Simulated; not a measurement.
Cr3As:

```
As Cr
1.0
     0.00000    2.88728    2.88728
     2.88728    0.00000    2.88728
     2.88728    2.88728    0.00000
As Cr
1 3
Direct
  0.00000 0.00000 0.00000
  0.50000 0.50000 0.50000
  0.75000 0.75000 0.75000
  0.25000 0.25000 0.25000
```

The cell comes from a database or a generator and needn't be the stable form of this composition.

```yaml
Program: an electronic-structure code
Task: single point
Functional: PBEsol
Potentials_or_basis: all-electron LAPW, scalar-relativistic
Cutoff: 298 eV (chosen from the basis error)
Basis_error_allowed: 0.001 eV/atom
k_mesh: 8 × 8 × 8
Occupations: fermi-dirac, width 0.05 eV
Spin: collinear spin, ferromagnetic start
Starting_moments: "[0.0, 3.0, 3.0, 3.0] μB"
```

On this cell: pressure -3.7 GPa; largest force zero by symmetry; net moment -0.62 μB per cell; site moments As +0.02; Cr +1.41, -1.01 μB; band gap on the k mesh none (metal or under the smearing width).

The same run follows on a disturbed copy (atoms moved at random, drawn with an rms of 0.05 Å):

```xyz
4
Lattice="0.0000 2.8873 2.8873 2.8873 0.0000 2.8873 2.8873 2.8873 0.0000" Properties=species:S:1:pos:R:3 pbc="T T T"
As    0.0262    0.0233    0.0021
Cr    2.9089    2.8641    2.8807
Cr    4.2980    4.3153    4.3714
Cr    1.4488    1.4403    1.4623
```

**Question.** What does the disturbed cell give?

**Answer.** The energy (extrapolated to zero smearing) moves by +5.5 meV/atom; pressure -3.4 GPa; largest force 0.621 eV/Å; net moment -0.61 μB per cell; site moments As +0.02; Cr +1.39, -0.99, -1.00 μB; band gap on the k mesh none (metal or under the smearing width).

Forces in eV/Å, atoms in the order of the input:
```
As  -0.409 -0.304  0.318
Cr   0.022 -0.050 -0.039
Cr   0.462  0.274 -0.311
Cr  -0.074  0.080  0.032
```

Stress tensor (GPa, compression positive):
```
-3.55  0.27  0.07
 0.27 -3.31 -0.26
 0.07 -0.26 -3.44
```

Caveats: the starting moments weren't kept.

Cost: of two timed runs behind this (PBEsol single point; inputs of 4 atoms), the shorter took 26 s of wall time and the longer 5.3 min, on 4 threads of Arm Neoverse V2. Launch command: `dft run input.yaml --threads 4 --pin off --max-ram 12288MiB --backend cpu --events-out ev --progress --plain --runs-dir out`. The hosts were shared with other jobs. The program was a development build.
